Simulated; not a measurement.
# The copper atom (doublet): density functionals in def2-SVPD

Aim: run the copper atom (doublet) with a set of functionals in one basis and compare levels, spin and time.

The runs use an electronic-structure code, Gaussian basis; def2-SVPD, all electrons in the functionals, frozen cores in the correlation of double hybrids and RPA.

The runs, in order: SPW92, PBE, BLYP, revPBE, r2SCAN, B97M-V, PBE0, B3LYP, r2SCANh, r2SCAN0, BHLYP, CAM-B3LYP, wB97X-V, wB97M-V, HSE06, B2PLYP, PBE-QIDH, RPA-PBE.

**1. The atom**

A free atom, in its lowest state of this spin that the program finds.

1 atom, charge 0, spin multiplicity 2.

No dispersion term is added; B97M-V, wB97X-V, wB97M-V hold VV10 nonlocal correlation. B3LYP takes the VWN-RPA correlation. HSE06 is the plane-wave form.

**2. SPW92 (unrestricted)**

The input, in.yaml:

```yaml
crystal:
  periodic: [false, false, false]
  atoms:
    - {symbol: Cu, position_ang: [0.000000, 0.000000, 0.000000]}
basis:
  gaussian: {orbitals: def2-SVPD}
magnetization: {spin_polarized: true, initial_magnetization: 1}
hamiltonian: {xc: {name: SPW92}}
```

Started as:

```sh
> dft run in.yaml --threads 1 --pin off --events-out ev --progress --plain --max-ram 2393MiB
```

The log of the run:

```text
Functional definition: SPW92
  name "SPW92"
  cite "Dirac, Proc. Camb. Phil. Soc. 26, 376 (1930) doi:10.1017/S0305004100016108"
  cite "Slater, Phys. Rev. 81, 385 (1951) doi:10.1103/PhysRev.81.385"
  cite "Perdew & Wang, Phys. Rev. B 45, 13244 (1992) doi:10.1103/PhysRevB.45.13244"
  exchange = slater_x
  correlation = pw_c
372 factors; their error is unknown
mean field evaluation 1: about -44554.7086 eV, gradient 3.0e1 eV
mean field evaluation 2: about -43865.8470 eV, gradient 1.9e2 eV
mean field evaluation 4: about -44550.6608 eV, gradient 4.0e1 eV
mean field evaluation 8: about -44557.1602 eV, gradient 9.4e-2 eV
mean field evaluation 16: about -44557.1603 eV, gradient 1.7e-5 eV
mean field evaluation 32: about -44557.1603 eV, gradient 2.3e-4 eV
mean field -44557.16026036 eV, -1637.4454376401 hartree, gradient 9.6e-6 eV, S^2 0.750451; 5 other end points of the search recorded, 0 dependent functions left out
reference -44557.16029275 eV, -1637.4454388307 hartree; 15, 14 occupied and 19, 20 virtual orbitals, 372 factors
Total energy: -44557.16029275 eV, -1637.4454388307 hartree
```

It took 0.99 s on 1 thread of Arm Neoverse V2, shared host.

From the report: ⟨S²⟩ of the determinant 0.750 (pure doublet: 0.75).

**3. PBE (unrestricted)**

Changes to in.yaml since step 2:

```diff
@@ -7,2 +7,3 @@
 magnetization: {spin_polarized: true, initial_magnetization: 1}
-hamiltonian: {xc: {name: SPW92}}
+hamiltonian: {xc: {name: PBE}}
+output: {orbitals: {seedname: orbitals}}
```

Launched as before.

The log of the run:

```text
Functional definition: PBE
  name "PBE"
  cite "Perdew, Burke & Ernzerhof, Phys. Rev. Lett. 77, 3865 (1996) doi:10.1103/PhysRevLett.77.3865"
  parent pbe
  parameter kappa = 0.804
  parameter beta = 0.06672455060314922
  exchange = pbe_x(kappa = kappa, mu = beta*pi^2/3)
  correlation = pbe_c(beta = beta)
372 factors; their error is unknown
mean field evaluation 1: about -44623.2658 eV, gradient 3.2e1 eV
mean field evaluation 2: about -43934.9709 eV, gradient 1.9e2 eV
mean field evaluation 4: about -44625.9925 eV, gradient 2.5e0 eV
mean field evaluation 8: about -44625.9943 eV, gradient 5.0e-3 eV
mean field evaluation 16: about -44625.9943 eV, gradient 2.2e-5 eV
mean field evaluation 32: about -44624.5921 eV, gradient 2.0e1 eV
mean field -44625.99433373 eV, -1639.9750431793 hartree, gradient 1.1e-5 eV, S^2 0.750643; 3 other end points of the search recorded, 0 dependent functions left out
reference -44625.99437443 eV, -1639.9750446748 hartree; 15, 14 occupied and 19, 20 virtual orbitals, 372 factors
Total energy: -44625.99437443 eV, -1639.9750446748 hartree
```

Run time: 1.3 s. Hardware: 1 thread of Arm Neoverse V2, shared host.

From the report: ⟨S²⟩ of the determinant 0.751 (pure doublet: 0.75).

**4. BLYP (unrestricted)**

Changes to in.yaml since step 3:

```diff
@@ -7,3 +7,2 @@
 magnetization: {spin_polarized: true, initial_magnetization: 1}
-hamiltonian: {xc: {name: PBE}}
-output: {orbitals: {seedname: orbitals}}
+hamiltonian: {xc: {name: BLYP}}
```

The command is unchanged.

The log of the run:

```text
Functional definition: BLYP
  name "BLYP"
  cite "Becke, Phys. Rev. A 38, 3098 (1988) doi:10.1103/PhysRevA.38.3098"
  cite "Lee, Yang & Parr, Phys. Rev. B 37, 785 (1988) doi:10.1103/PhysRevB.37.785"
  parameter beta = 0.0042
  parameter a = 0.04918
  parameter b = 0.132
  parameter c = 0.2533
  parameter d = 0.349
  exchange = b88_x(beta = beta)
  correlation = lyp_c(a = a, b = b, c = c, d = d)
372 factors; their error is unknown
mean field evaluation 1: about -44632.8403 eV, gradient 3.0e1 eV
mean field evaluation 2: about -43942.1535 eV, gradient 1.9e2 eV
mean field evaluation 4: about -44629.2391 eV, gradient 4.0e1 eV
mean field evaluation 8: about -44634.2928 eV, gradient 1.9e1 eV
mean field evaluation 16: about -44635.3429 eV, gradient 2.3e-1 eV
mean field evaluation 32: about -44635.3432 eV, gradient 4.9e-5 eV
mean field evaluation 64: about -44635.3272 eV, gradient 9.4e-1 eV
mean field evaluation 96: about -44635.3197 eV, gradient 5.3e-1 eV
mean field evaluation 128: about -44635.3410 eV, gradient 4.2e-1 eV
mean field evaluation 160: about -44635.3432 eV, gradient 2.5e-6 eV
mean field evaluation 192: about -44635.3432 eV, gradient 2.4e-6 eV
mean field evaluation 224: about -44635.3432 eV, gradient 1.2e-2 eV
mean field -44635.34322821 eV, -1640.3186087143 hartree, gradient 3.1e-6 eV, S^2 0.750297; 11 other end points of the search recorded, 0 dependent functions left out
reference -44635.34344511 eV, -1640.3186166855 hartree; 15, 14 occupied and 19, 20 virtual orbitals, 372 factors
Total energy: -44635.34344511 eV, -1640.3186166855 hartree
```

Run time: 12 s. Hardware: 1 thread of Arm Neoverse V2, shared host.

From the report: ⟨S²⟩ of the determinant 0.750 (pure doublet: 0.75).

**5. revPBE (unrestricted)**

Changes to in.yaml since step 4:

```diff
@@ -7,2 +7,2 @@
 magnetization: {spin_polarized: true, initial_magnetization: 1}
-hamiltonian: {xc: {name: BLYP}}
+hamiltonian: {xc: {name: revPBE}}
```

Launched as before.

The log of the run:

```text
Functional definition: revPBE
  name "revPBE"
  cite "Zhang & Yang, Phys. Rev. Lett. 80, 890 (1998) doi:10.1103/PhysRevLett.80.890"
  cite "Perdew, Burke & Ernzerhof, Phys. Rev. Lett. 77, 3865 (1996) doi:10.1103/PhysRevLett.77.3865"
  parameter kappa = 1.245
  parameter beta = 0.06672455060314922
  exchange = pbe_x(kappa = kappa, mu = beta*pi^2/3)
  correlation = pbe_c(beta = beta)
372 factors; their error is unknown
mean field evaluation 1: about -44627.2110 eV, gradient 3.2e1 eV
mean field evaluation 2: about -43936.7182 eV, gradient 1.9e2 eV
mean field evaluation 4: about -44623.7855 eV, gradient 4.0e1 eV
mean field evaluation 8: about -44630.0485 eV, gradient 3.4e-2 eV
mean field evaluation 16: about -44630.0485 eV, gradient 3.8e-5 eV
mean field evaluation 32: about -44630.0472 eV, gradient 8.6e-2 eV
mean field evaluation 64: about -44630.0216 eV, gradient 9.1e-1 eV
mean field -44630.04851014 eV, -1640.1240314141 hartree, gradient 4.5e-6 eV, S^2 0.750790; 7 other end points of the search recorded, 0 dependent functions left out
reference -44630.04856016 eV, -1640.1240332524 hartree; 15, 14 occupied and 19, 20 virtual orbitals, 372 factors
Total energy: -44630.04856016 eV, -1640.1240332524 hartree
```

Run time: 2.6 s. Hardware: 1 thread of Arm Neoverse V2, shared host.

From the report: ⟨S²⟩ of the determinant 0.751 (pure doublet: 0.75).

**6. r2SCAN (unrestricted)**

Changes to in.yaml since step 5:

```diff
@@ -7,2 +7,2 @@
 magnetization: {spin_polarized: true, initial_magnetization: 1}
-hamiltonian: {xc: {name: revPBE}}
+hamiltonian: {xc: {name: r2SCAN}}
```

Launched as before.

The log of the run:

```text
Functional definition: r2SCAN
  name "r2SCAN"
  cite "Furness, Kaplan, Ning, Perdew & Sun, J. Phys. Chem. Lett. 11, 8208 (2020) doi:10.1021/acs.jpclett.0c02405"
  cite "Furness, Kaplan, Ning, Perdew & Sun, J. Phys. Chem. Lett. 11, 9248 (2020) doi:10.1021/acs.jpclett.0c03077"
  parent r2scan
  parameter k0 = 0.174
  parameter k1 = 0.065
  parameter a1 = 4.9479
  exchange = r2scan_x(k0 = k0, k1 = k1, a1 = a1)
  correlation = r2scan_c
372 factors; their error is unknown
mean field evaluation 1: about -44629.0307 eV, gradient 3.4e1 eV
mean field evaluation 2: about -44066.6380 eV, gradient 2.2e2 eV
mean field evaluation 4: about -44632.2951 eV, gradient 6.7e-1 eV
mean field evaluation 8: about -44632.2967 eV, gradient 1.4e-2 eV
mean field evaluation 16: about -44632.2967 eV, gradient 3.7e-5 eV
mean field evaluation 32: about -44630.8747 eV, gradient 1.9e1 eV
mean field -44632.29665324 eV, -1640.2066491493 hartree, gradient 1.8e-6 eV, S^2 0.750693; 3 other end points of the search recorded, 0 dependent functions left out
reference -44632.29667473 eV, -1640.2066499391 hartree; 15, 14 occupied and 19, 20 virtual orbitals, 372 factors
Total energy: -44632.29667473 eV, -1640.2066499391 hartree
```

Run time: 3.1 s. Hardware: 1 thread of Arm Neoverse V2, shared host.

From the report: ⟨S²⟩ of the determinant 0.751 (pure doublet: 0.75).

**7. B97M-V (unrestricted)**

Changes to in.yaml since step 6:

```diff
@@ -7,2 +7,2 @@
 magnetization: {spin_polarized: true, initial_magnetization: 1}
-hamiltonian: {xc: {name: r2SCAN}}
+hamiltonian: {xc: {name: B97M-V}}
```

Same command.

The log of the run:

```text
Functional definition: B97M-V
  name "B97M-V"
  cite "Mardirossian & Head-Gordon, J. Chem. Phys. 142, 074111 (2015) doi:10.1063/1.4907719"
  cite "Becke, J. Chem. Phys. 107, 8554 (1997) doi:10.1063/1.475007"
  cite "Vydrov & Van Voorhis, J. Chem. Phys. 133, 244103 (2010) doi:10.1063/1.3521275"
  # Of w^i u^j: cxij and so on, Table III.
  parameter cx00 = 1.000
  parameter cx01 = 1.308
  parameter cx02 = 1.901
  parameter cx10 = 0.416
  parameter cx11 = 3.070
  parameter css00 = 1.000
  parameter css02 = -1.855
  parameter css10 = -5.668
  parameter css32 = -20.497
  parameter css42 = -20.364
  parameter cos00 = 1.000
  parameter cos01 = 1.573
  parameter cos03 = -6.298
  parameter cos10 = 2.535
  parameter cos32 = -6.427
  parameter b = 6.0
  parameter c = 0.01
  gx(w, u) = cx00 + cx01*u + cx02*u^2 + (cx10 + cx11*u)*w
  gss(w, u) = css00 + css02*u^2 + css10*w + (css32*w^3 + css42*w^4)*u^2
  gos(w, u) = cos00 + cos01*u + cos03*u^3 + cos10*w + cos32*w^3*u^2
  exchange = spin_sum(e_x_unif_s*gx(b97_w, b97_u_x))
  correlation = spin_sum(e_c_pw_mod_same_spin*gss(b97_w, b97_u_same))
      + integral(e_c_pw_mod_opposite_spin*gos(b97_w_opposite, b97_u_opposite)) + vv10(b, c)
372 factors; their error is unknown
mean field evaluation 1: about -44620.3025 eV, gradient 3.4e1 eV
mean field evaluation 2: about -43921.4228 eV, gradient 1.9e2 eV
mean field evaluation 4: about -44623.6006 eV, gradient 3.8e0 eV
mean field evaluation 8: about -44623.6238 eV, gradient 3.8e-3 eV
mean field evaluation 16: about -44621.9471 eV, gradient 2.0e1 eV
mean field -44623.62381629 eV, -1639.8879282700 hartree, gradient 1.7e-5 eV, S^2 0.751164; 2 other end points of the search recorded, 0 dependent functions left out
reference -44623.62387085 eV, -1639.8879302749 hartree; 15, 14 occupied and 19, 20 virtual orbitals, 372 factors
Total energy: -44623.62387085 eV, -1639.8879302749 hartree
```

Run time: 3 s. Hardware: 1 thread of Arm Neoverse V2, shared host.

From the report: ⟨S²⟩ of the determinant 0.751 (pure doublet: 0.75).

**8. PBE0 (unrestricted)**

Changes to in.yaml since step 7:

```diff
@@ -7,2 +7,3 @@
 magnetization: {spin_polarized: true, initial_magnetization: 1}
-hamiltonian: {xc: {name: B97M-V}}
+hamiltonian: {xc: {name: PBE0}}
+output: {orbitals: {seedname: orbitals}}
```

Same command.

The log of the run:

```text
Functional definition: PBE0
  name "PBE0"
  cite "Adamo & Barone, J. Chem. Phys. 110, 6158 (1999) doi:10.1063/1.478522"
  cite "Perdew, Burke & Ernzerhof, Phys. Rev. Lett. 77, 3865 (1996) doi:10.1103/PhysRevLett.77.3865"
  parent pbe
  parameter a = 0.25
  parameter kappa = 0.804
  parameter beta = 0.06672455060314922
  exchange = (1 - a)*pbe_x(kappa = kappa, mu = beta*pi^2/3) + a*exact_x
  correlation = pbe_c(beta = beta)
257 factors; integrals over basis functions are off by at most 1.4e-4 eV
mean field evaluation 1: about -44623.2281 eV, gradient 3.4e1 eV
mean field evaluation 2: about -44451.5157 eV, gradient 1.9e2 eV
mean field evaluation 4: about -44626.3588 eV, gradient 1.7e0 eV
mean field evaluation 8: about -44626.3783 eV, gradient 2.6e-2 eV
mean field evaluation 16: about -44626.3783 eV, gradient 3.7e-5 eV
mean field -44626.37832900 eV, -1639.9891547451 hartree, gradient 3.7e-5 eV, S^2 0.750574; 2 other end points of the search recorded, 0 dependent functions left out
reference -44626.37835861 eV, -1639.9891558332 hartree; 15, 14 occupied and 19, 20 virtual orbitals, 257 factors
Total energy: -44626.37835861 eV, -1639.9891558332 hartree
```

Wall time 0.99 s (1 thread of Arm Neoverse V2, shared host).

From the report: ⟨S²⟩ of the determinant 0.751 (pure doublet: 0.75).

**9. B3LYP (unrestricted)**

Changes to in.yaml since step 8:

```diff
@@ -7,3 +7,2 @@
 magnetization: {spin_polarized: true, initial_magnetization: 1}
-hamiltonian: {xc: {name: PBE0}}
-output: {orbitals: {seedname: orbitals}}
+hamiltonian: {xc: {name: B3LYP}}
```

Same command.

The log of the run:

```text
Functional definition: B3LYP
  name "B3LYP"
  cite "Stephens, Devlin, Chabalowski & Frisch, J. Phys. Chem. 98, 11623 (1994) doi:10.1021/j100096a001"
  cite "Becke, Phys. Rev. A 38, 3098 (1988) doi:10.1103/PhysRevA.38.3098"
  cite "Lee, Yang & Parr, Phys. Rev. B 37, 785 (1988) doi:10.1103/PhysRevB.37.785"
  cite "Vosko, Wilk & Nusair, Can. J. Phys. 58, 1200 (1980) doi:10.1139/p80-159"
  parameter a0 = 0.2
  parameter ax = 0.72
  parameter ac = 0.81
  exchange = (1 - a0 - ax)*slater_x + ax*b88_x + a0*exact_x
  correlation = (1 - ac)*vwn_rpa_c + ac*lyp_c
257 factors; integrals over basis functions are off by at most 1.4e-4 eV
mean field evaluation 1: about -44631.4396 eV, gradient 3.2e1 eV
mean field evaluation 2: about -44177.3694 eV, gradient 2.3e2 eV
mean field evaluation 4: about -44634.3325 eV, gradient 8.0e-1 eV
mean field evaluation 8: about -44634.3445 eV, gradient 5.2e-3 eV
mean field evaluation 16: about -44634.3445 eV, gradient 5.6e-5 eV
mean field -44634.34449639 eV, -1640.2819059972 hartree, gradient 7.9e-6 eV, S^2 0.750294; 2 other end points of the search recorded, 0 dependent functions left out
reference -44634.34466787 eV, -1640.2819122987 hartree; 15, 14 occupied and 19, 20 virtual orbitals, 257 factors
Total energy: -44634.34466787 eV, -1640.2819122987 hartree
```

Run time: 1.1 s. Hardware: 1 thread of Arm Neoverse V2, shared host.

From the report: ⟨S²⟩ of the determinant 0.750 (pure doublet: 0.75).

**10. r2SCANh (unrestricted)**

Changes to in.yaml since step 9:

```diff
@@ -7,2 +7,2 @@
 magnetization: {spin_polarized: true, initial_magnetization: 1}
-hamiltonian: {xc: {name: B3LYP}}
+hamiltonian: {xc: {name: r2SCANh}}
```

Same command.

The log of the run:

```text
Functional definition: r2SCANh
  name "r2SCANh"
  cite "Bursch, Neugebauer, Ehlert & Grimme, J. Chem. Phys. 156, 134105 (2022) doi:10.1063/5.0086040"
  cite "Furness, Kaplan, Ning, Perdew & Sun, J. Phys. Chem. Lett. 11, 8208 (2020) doi:10.1021/acs.jpclett.0c02405"
  cite "Furness, Kaplan, Ning, Perdew & Sun, J. Phys. Chem. Lett. 11, 9248 (2020) doi:10.1021/acs.jpclett.0c03077"
  parent r2scan
  parameter a = 0.1
  parameter k0 = 0.174
  parameter k1 = 0.065
  parameter a1 = 4.9479
  exchange = (1 - a)*r2scan_x(k0 = k0, k1 = k1, a1 = a1) + a*exact_x
  correlation = r2scan_c
257 factors; integrals over basis functions are off by at most 1.4e-4 eV
mean field evaluation 1: about -44628.5469 eV, gradient 3.4e1 eV
mean field evaluation 2: about -44062.0543 eV, gradient 2.2e2 eV
mean field evaluation 4: about -44631.8648 eV, gradient 8.0e-1 eV
mean field evaluation 8: about -44631.8874 eV, gradient 1.3e-2 eV
mean field evaluation 16: about -44631.8874 eV, gradient 7.5e-5 eV
mean field -44631.88744980 eV, -1640.1916112003 hartree, gradient 9.8e-6 eV, S^2 0.750639; 2 other end points of the search recorded, 0 dependent functions left out
reference -44631.88746921 eV, -1640.1916119135 hartree; 15, 14 occupied and 19, 20 virtual orbitals, 257 factors
Total energy: -44631.88746921 eV, -1640.1916119135 hartree
```

It took 2.4 s on 1 thread of Arm Neoverse V2, shared host.

From the report: ⟨S²⟩ of the determinant 0.751 (pure doublet: 0.75).

**11. r2SCAN0 (unrestricted)**

Changes to in.yaml since step 10:

```diff
@@ -7,2 +7,2 @@
 magnetization: {spin_polarized: true, initial_magnetization: 1}
-hamiltonian: {xc: {name: r2SCANh}}
+hamiltonian: {xc: {name: r2SCAN0}}
```

Launched as before.

The log of the run:

```text
Functional definition: r2SCAN0
  name "r2SCAN0"
  cite "Bursch, Neugebauer, Ehlert & Grimme, J. Chem. Phys. 156, 134105 (2022) doi:10.1063/5.0086040"
  cite "Furness, Kaplan, Ning, Perdew & Sun, J. Phys. Chem. Lett. 11, 8208 (2020) doi:10.1021/acs.jpclett.0c02405"
  cite "Furness, Kaplan, Ning, Perdew & Sun, J. Phys. Chem. Lett. 11, 9248 (2020) doi:10.1021/acs.jpclett.0c03077"
  parent r2scan
  parameter a = 0.25
  parameter k0 = 0.174
  parameter k1 = 0.065
  parameter a1 = 4.9479
  exchange = (1 - a)*r2scan_x(k0 = k0, k1 = k1, a1 = a1) + a*exact_x
  correlation = r2scan_c
257 factors; integrals over basis functions are off by at most 1.4e-4 eV
mean field evaluation 1: about -44627.8798 eV, gradient 3.5e1 eV
mean field evaluation 2: about -44160.1410 eV, gradient 2.3e2 eV
mean field evaluation 4: about -44631.2577 eV, gradient 1.0e0 eV
mean field evaluation 8: about -44631.2798 eV, gradient 3.8e-3 eV
mean field evaluation 16: about -44630.9306 eV, gradient 1.6e0 eV
mean field -44631.27984050 eV, -1640.1692819705 hartree, gradient 5.8e-5 eV, S^2 0.750562; 2 other end points of the search recorded, 0 dependent functions left out
reference -44631.27985671 eV, -1640.1692825661 hartree; 15, 14 occupied and 19, 20 virtual orbitals, 257 factors
Total energy: -44631.27985671 eV, -1640.1692825661 hartree
```

Run time: 2.1 s. Hardware: 1 thread of Arm Neoverse V2, shared host.

From the report: ⟨S²⟩ of the determinant 0.751 (pure doublet: 0.75).

**12. BHLYP (unrestricted)**

Changes to in.yaml since step 11:

```diff
@@ -7,2 +7,2 @@
 magnetization: {spin_polarized: true, initial_magnetization: 1}
-hamiltonian: {xc: {name: r2SCAN0}}
+hamiltonian: {xc: {name: BHLYP}}
```

Same command.

The log of the run:

```text
Functional definition: BHLYP
  name "BHLYP"
  cite "Becke, J. Chem. Phys. 98, 1372 (1993) doi:10.1063/1.464304"
  cite "Becke, Phys. Rev. A 38, 3098 (1988) doi:10.1103/PhysRevA.38.3098"
  cite "Lee, Yang & Parr, Phys. Rev. B 37, 785 (1988) doi:10.1103/PhysRevB.37.785"
  parameter a = 0.5
  exchange = (1 - a)*b88_x + a*exact_x
  correlation = lyp_c
257 factors; integrals over basis functions are off by at most 1.4e-4 eV
mean field evaluation 1: about -44628.5551 eV, gradient 3.4e1 eV
mean field evaluation 2: about -44624.2274 eV, gradient 5.8e1 eV
mean field evaluation 4: about -44631.7213 eV, gradient 9.1e-1 eV
mean field evaluation 8: about -44631.7429 eV, gradient 1.1e-2 eV
mean field evaluation 16: about -44631.7429 eV, gradient 2.2e-5 eV
mean field -44631.74290850 eV, -1640.1862994053 hartree, gradient 2.2e-5 eV, S^2 0.750207; 0 other end points of the search recorded, 0 dependent functions left out
reference -44631.74302223 eV, -1640.1863035850 hartree; 15, 14 occupied and 19, 20 virtual orbitals, 257 factors
Total energy: -44631.74302223 eV, -1640.1863035850 hartree
```

Run time: 0.81 s. Hardware: 1 thread of Arm Neoverse V2, shared host.

From the report: ⟨S²⟩ of the determinant 0.750 (pure doublet: 0.75).

**13. CAM-B3LYP (unrestricted)**

Changes to in.yaml since step 12:

```diff
@@ -7,2 +7,2 @@
 magnetization: {spin_polarized: true, initial_magnetization: 1}
-hamiltonian: {xc: {name: BHLYP}}
+hamiltonian: {xc: {name: CAM-B3LYP}}
```

Same command.

The log of the run:

```text
Functional definition: CAM-B3LYP
  name "CAM-B3LYP"
  cite "Yanai, Tew & Handy, Chem. Phys. Lett. 393, 51 (2004) doi:10.1016/j.cplett.2004.06.011"
  cite "Iikura, Tsuneda, Yanai & Hirao, J. Chem. Phys. 115, 3540 (2001) doi:10.1063/1.1383587"
  cite "Becke, Phys. Rev. A 38, 3098 (1988) doi:10.1103/PhysRevA.38.3098"
  cite "Lee, Yang & Parr, Phys. Rev. B 37, 785 (1988) doi:10.1103/PhysRevB.37.785"
  cite "Vosko, Wilk & Nusair, Can. J. Phys. 58, 1200 (1980) doi:10.1139/p80-159"
  parameter alpha = 0.19
  parameter beta = 0.46
  parameter omega = 0.33/bohr
  parameter ac = 0.81
  # Exact exchange under (alpha + beta erf(omega r))/r, Becke's under what is left of 1/r.
  exchange = (1 - alpha - beta)*b88_x + beta*b88_x_sr(omega) + alpha*exact_x + beta*exact_x_lr(omega)
  correlation = (1 - ac)*vwn5_c + ac*lyp_c
257 factors; integrals over basis functions are off by at most 1.4e-4 eV
56 factors; integrals over basis functions are off by at most 2.9e-4 eV
mean field evaluation 1: about -44632.7376 eV, gradient 3.3e1 eV
mean field evaluation 2: about -44610.9416 eV, gradient 9.9e1 eV
mean field evaluation 4: about -44635.7064 eV, gradient 1.0e0 eV
mean field evaluation 8: about -44635.7187 eV, gradient 4.5e-3 eV
mean field evaluation 16: about -44635.7187 eV, gradient 1.0e-5 eV
mean field -44635.71874131 eV, -1640.3324085665 hartree, gradient 1.0e-5 eV, S^2 0.750222; 4 other end points of the search recorded, 0 dependent functions left out
reference -44635.71882256 eV, -1640.3324115521 hartree; 15, 14 occupied and 19, 20 virtual orbitals, 257 factors
Total energy: -44635.71882256 eV, -1640.3324115521 hartree
```

Run time: 1.5 s. Hardware: 1 thread of Arm Neoverse V2, shared host.

From the report: ⟨S²⟩ of the determinant 0.750 (pure doublet: 0.75).

[end of part 1 of 2]
